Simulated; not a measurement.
InPt: equation of state with HSE06

InPt:

```xyz
2
Lattice="1.5824 0.9136 4.3286 -1.5824 0.9136 4.3286 0.0000 -1.8272 4.3286" Properties=species:S:1:pos:R:3 pbc="T T T"
Pt    0.0000    0.0000    0.0000
In    0.0000    0.0000    6.4930
```

The cell comes from a database or a generator and needn't be the stable form of this composition.

```json
{"Program": "unnamed code", "Task": "equation of state", "Functional": "HSE06", "Potentials or basis": "built-in PAW", "Cutoff": "420 eV", "Density cutoff": "1680 eV", "k mesh": "6 × 6 × 6", "Occupations": "fermi-dirac, width 0.05 eV", "Spin": "no spin polarisation"}
```

| Item | Value |
| --- | --- |
| Equilibrium volume | 18.16 Å³/atom |
| Bulk modulus at fixed shape and positions | 146 GPa |
| Pressure derivative of the bulk modulus | 5.5 |

Energy against volume, from the lowest point:
```
volume (Å³/atom)  energy (meV/atom)
          17.648               6.56
          18.023               0.00
          18.399               0.85
          18.774               8.21
          19.150              21.22
          19.525              39.18
          19.901              61.47
```

All runs of the series together: 2.4 min on 2 threads of AMD EPYC 7R13 Processor (Zen 3), with other jobs on the host.

Caveat: the k mesh is coarse (spacing up to 0.39 Å⁻¹), so the values aren't converged, least of all with exact exchange; the cell was scaled at fixed shape and fractional positions, which overstates the stiffness of a crystal with free parameters, most of all of layers and chains; the PAW data sets were made with another functional, which shifts forces and pressure a little. The run has no spin-orbit coupling, so splittings on Pt are missing.
